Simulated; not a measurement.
# AsBr− (doublet): from Hartree-Fock to the top rungs at distance As1–Br2 = 5.254 Å, aug-cc-pVDZ, part 2 of 2

Gaussian basis; aug-cc-pVDZ, core rule «outside noble gas», up to 28 orbitals frozen.

## 11. CASSCF and MRCISD+Q, 13 electrons in 8 orbitals

File in.yaml:

```yaml
crystal:
  periodic: [false, false, false]
  atoms:
    - {symbol: As, position_ang: [0.000000, 0.000000, 0.000000]}
    - {symbol: Br, position_ang: [0.000000, 0.000000, 5.254000]}
basis:
  gaussian: {orbitals: aug-cc-pVDZ}
total_charge: -1
magnetization: {spin_polarized: false, initial_magnetization: 1}
correlation: {method: fic_mrcisd_q, electrons: outside_noble_gas, active_space: {window: {electrons: 13, orbitals: 8}, shells: [{species: As, l: s, shell: 4}, {species: As, l: p, shell: 4}, {species: Br, l: s, shell: 4}, {species: Br, l: p, shell: 4}]}}
```

Run with:

```
$ dft run in.yaml --threads 1 --pin off --events-out ev --progress --plain --max-ram 2393MiB
```

Standard output, shortened:

```text
Functional definition: HF
  name "HF"
  cite "Fock, Z. Phys. 61, 126 (1930) doi:10.1007/BF01340294"
  parent pbe
[...]
1236 factors; integrals over basis functions are off by at most 2.4e-7 eV
[...]
mean field -130792.85736915 eV, -4806.5488537333 hartree, gradient 6.1e-6 eV, S^2 0.750000; 15 other end points of the search recorded, 0 dependent functions left out
reference -130792.85736915 eV, -4806.5488537333 hartree; 35, 34 occupied and 37, 38 virtual orbitals, 1236 factors
state -130793.33010147 eV, -4806.5662263256 hartree
contracted CI cycle   1: correlation 0.00000000 eV, 0.0000000000 hartree, residual 1.75e1 eV
contracted CI cycle   2: correlation -5.38176272 eV, -0.1977761319 hartree, residual 2.35e0 eV
contracted CI cycle   3: correlation -5.50095750 eV, -0.2021564595 hartree, residual 4.74e-1 eV
contracted CI cycle   4: correlation -5.50604728 eV, -0.2023435054 hartree, residual 9.83e-2 eV
contracted CI cycle   5: correlation -5.50626335 eV, -0.2023514459 hartree, residual 2.43e-2 eV
contracted CI cycle   6: correlation -5.50627767 eV, -0.2023519722 hartree, residual 5.60e-3 eV
contracted CI cycle   7: correlation -5.50627843 eV, -0.2023519999 hartree, residual 1.42e-3 eV
state -130793.33010147 eV, -4806.5662263256 hartree; corrected -130799.45510342 eV, -4806.7913159958 hartree
Total energy: -130799.45510342 eV, -4806.7913159958 hartree
Checks for a lower state left out: starts, orbital_swaps
```

It took 11 s on 1 thread of AMD EPYC 9R45, shared host.

From the report: 56 determinants; active occupations 2.00, 2.00, 2.00, 2.00, 2.00, 1.37, 1.00, 0.63.

## 12. CASSCF and MRCISD+Q(relaxed), 13 electrons in 8 orbitals

File in.yaml:

```yaml
crystal:
  periodic: [false, false, false]
  atoms:
    - {symbol: As, position_ang: [0.000000, 0.000000, 0.000000]}
    - {symbol: Br, position_ang: [0.000000, 0.000000, 5.254000]}
basis:
  gaussian: {orbitals: aug-cc-pVDZ}
total_charge: -1
magnetization: {spin_polarized: false, initial_magnetization: 1}
correlation: {method: fic_mrcisd_q_relaxed, electrons: outside_noble_gas, active_space: {window: {electrons: 13, orbitals: 8}, shells: [{species: As, l: s, shell: 4}, {species: As, l: p, shell: 4}, {species: Br, l: s, shell: 4}, {species: Br, l: p, shell: 4}]}}
```

Same command.

Standard output, shortened:

```text
Functional definition: HF
  name "HF"
  cite "Fock, Z. Phys. 61, 126 (1930) doi:10.1007/BF01340294"
  parent pbe
[...]
1236 factors; integrals over basis functions are off by at most 2.4e-7 eV
[...]
mean field -130792.85736915 eV, -4806.5488537333 hartree, gradient 6.1e-6 eV, S^2 0.750000; 15 other end points of the search recorded, 0 dependent functions left out
reference -130792.85736915 eV, -4806.5488537333 hartree; 35, 34 occupied and 37, 38 virtual orbitals, 1236 factors
state -130793.33010147 eV, -4806.5662263256 hartree
contracted CI cycle   1: correlation 0.00000000 eV, 0.0000000000 hartree, residual 1.75e1 eV
contracted CI cycle   2: correlation -5.38176272 eV, -0.1977761319 hartree, residual 2.36e0 eV
contracted CI cycle   3: correlation -5.50040037 eV, -0.2021359854 hartree, residual 5.34e-1 eV
contracted CI cycle   4: correlation -5.50625954 eV, -0.2023513058 hartree, residual 1.90e-1 eV
contracted CI cycle   5: correlation -5.50718416 eV, -0.2023852848 hartree, residual 5.48e-2 eV
contracted CI cycle   6: correlation -5.50725058 eV, -0.2023877257 hartree, residual 1.44e-2 eV
contracted CI cycle   7: correlation -5.50725607 eV, -0.2023879276 hartree, residual 5.87e-3 eV
contracted CI cycle   8: correlation -5.50725707 eV, -0.2023879642 hartree, residual 2.30e-3 eV
contracted CI cycle   9: correlation -5.50725726 eV, -0.2023879714 hartree, residual 9.61e-4 eV
state -130793.33010147 eV, -4806.5662263256 hartree; corrected -130799.45664305 eV, -4806.7913725761 hartree
Total energy: -130799.45664305 eV, -4806.7913725761 hartree
Checks for a lower state left out: starts, orbital_swaps
```

Run time: 12 s. Hardware: 1 thread of AMD EPYC 9R45, shared host.

From the report: 56 determinants; active occupations 2.00, 2.00, 2.00, 2.00, 2.00, 1.37, 1.00, 0.63.

## 13. CASSCF and NEVPT2, 13 electrons in 8 orbitals

File in.yaml:

```yaml
crystal:
  periodic: [false, false, false]
  atoms:
    - {symbol: As, position_ang: [0.000000, 0.000000, 0.000000]}
    - {symbol: Br, position_ang: [0.000000, 0.000000, 5.254000]}
basis:
  gaussian: {orbitals: aug-cc-pVDZ}
total_charge: -1
magnetization: {spin_polarized: false, initial_magnetization: 1}
correlation: {method: sc_nevpt2, electrons: outside_noble_gas, active_space: {window: {electrons: 13, orbitals: 8}, shells: [{species: As, l: s, shell: 4}, {species: As, l: p, shell: 4}, {species: Br, l: s, shell: 4}, {species: Br, l: p, shell: 4}]}}
```

The command is unchanged.

Standard output, shortened:

```text
Functional definition: HF
  name "HF"
  cite "Fock, Z. Phys. 61, 126 (1930) doi:10.1007/BF01340294"
  parent pbe
[...]
1236 factors; integrals over basis functions are off by at most 2.4e-7 eV
[...]
mean field -130792.85736915 eV, -4806.5488537333 hartree, gradient 6.1e-6 eV, S^2 0.750000; 15 other end points of the search recorded, 0 dependent functions left out
reference -130792.85736915 eV, -4806.5488537333 hartree; 35, 34 occupied and 37, 38 virtual orbitals, 1236 factors
state -130793.33010147 eV, -4806.5662263256 hartree
state -130793.33010147 eV, -4806.5662263256 hartree; corrected -130797.92013833 eV, -4806.7349070691 hartree
Total energy: -130797.92013833 eV, -4806.7349070691 hartree
Checks for a lower state left out: starts, orbital_swaps
```

It took 10 s on 1 thread of AMD EPYC 9R45, shared host.

From the report: 56 determinants; active occupations 2.00, 2.00, 2.00, 2.00, 2.00, 1.37, 1.00, 0.63.

## 14. How many determinants matter

Natural occupations of the CASSCF valence state about the gap (report; correlated orbitals 3 to 8): 2.000, 2.000, 1.998, 1.374, 1.000, 0.628. The count of effectively unpaired electrons, Σ n²(2 − n)², is 2.48; a single determinant of this spin has 1.

## 15. The ladder

No level here is safe as a reference; RCCSDT(Q) serves as a yardstick only. Rows without a time come out of other runs: HF, MP2 and CCSD of CCSD(T), CCSDT of CCSDT(Q), CASSCF and MRCISD of the multireference runs.

Differences are taken before rounding.

| method | energy from the lowest RHF (kcal/mol) | from RCCSDT(Q) (kcal/mol) | time |
| --- | --- | --- | --- |
| RHF | 0.00 | +153.20 |  |
| UHF | -32.39 | +120.81 |  |
| RMP2 | -123.82 | +29.38 |  |
| UMP2 | -145.10 | +8.10 |  |
| CISD | -130.22 | +22.98 | 14 s |
| RCCSD | -145.65 | +7.55 |  |
| UCCSD | -169.99 | -16.79 |  |
| RCCSD(T) | -150.23 | +2.97 | 39 s |
| UCCSD(T) | -178.44 | -25.24 | 56 s |
| BCCD(T) | -150.18 | +3.02 | 42 s |
| RCCSDT | -152.81 | +0.39 |  |
| UCCSDT | -152.80 | +0.40 |  |
| RCCSDT(Q) | -153.20 | 0 | 3.1 min |
| UCCSDT(Q) | -153.29 | -0.09 | 7.2 min |
| CASSCF pair | -10.66 | +142.54 |  |
| NEVPT2 pair | -134.94 | +18.27 | 30 s |
| MRCISD pair | -137.73 | +15.47 |  |
| MRCISD+Q pair | -152.00 | +1.20 | 31 s |
| CASSCF valence | -10.90 | +142.30 |  |
| NEVPT2 valence | -116.75 | +36.45 | 10 s |
| MRCISD valence | -137.88 | +15.32 |  |
| MRCISD+Q valence | -152.15 | +1.05 | 11 s |
| MRCISD+Q(relaxed) valence | -152.18 | +1.02 | 12 s |

Among the levels timed on like hardware and quicker than the yardstick, those that no quicker one beats, quickest first: NEVPT2 valence (10 s, +36.45 kcal/mol); MRCISD+Q valence (11 s, +1.05 kcal/mol); MRCISD+Q(relaxed) valence (12 s, +1.02 kcal/mol).

The program flags UCCSD(T), RCCSDT(Q), UCCSDT(Q) as in doubt (see the logs), so the zero of the table is itself unsure.

## 16. Outcome

What follows sums up all 2 parts.

| quantity | value |
| --- | --- |
| RCCSDT(Q) below the RHF energy | -6.6434 eV |
| RMP2 from RCCSDT(Q) | +29.38 kcal/mol |
| UMP2 from RCCSDT(Q) | +8.10 kcal/mol |
| RCCSD from RCCSDT(Q) | +7.55 kcal/mol |
| RCCSD(T) from RCCSDT(Q) | +2.97 kcal/mol |
| UCCSD(T) from RCCSDT(Q) | -25.24 kcal/mol |
| UCCSDT(Q) from RCCSDT(Q) | -0.09 kcal/mol |
| NEVPT2 pair from RCCSDT(Q) | +18.27 kcal/mol |
| MRCISD+Q pair from RCCSDT(Q) | +1.20 kcal/mol |
| NEVPT2 valence from RCCSDT(Q) | +36.45 kcal/mol |
| T1 diagnostic | 0.016 |
| effectively unpaired electrons | 2.48 |

In words: RCCSD(T) lands +2.97 kcal/mol from the yardstick (1.9 % of the correlation energy). CCSD(T) misses by +2.97 kcal/mol on the restricted determinant and by -25.24 kcal/mol on the unrestricted one; the two need not hold the same state or core. The occupations show strong static correlation (2.5 unpaired electrons where one determinant has 1). Warnings: spin contamination.
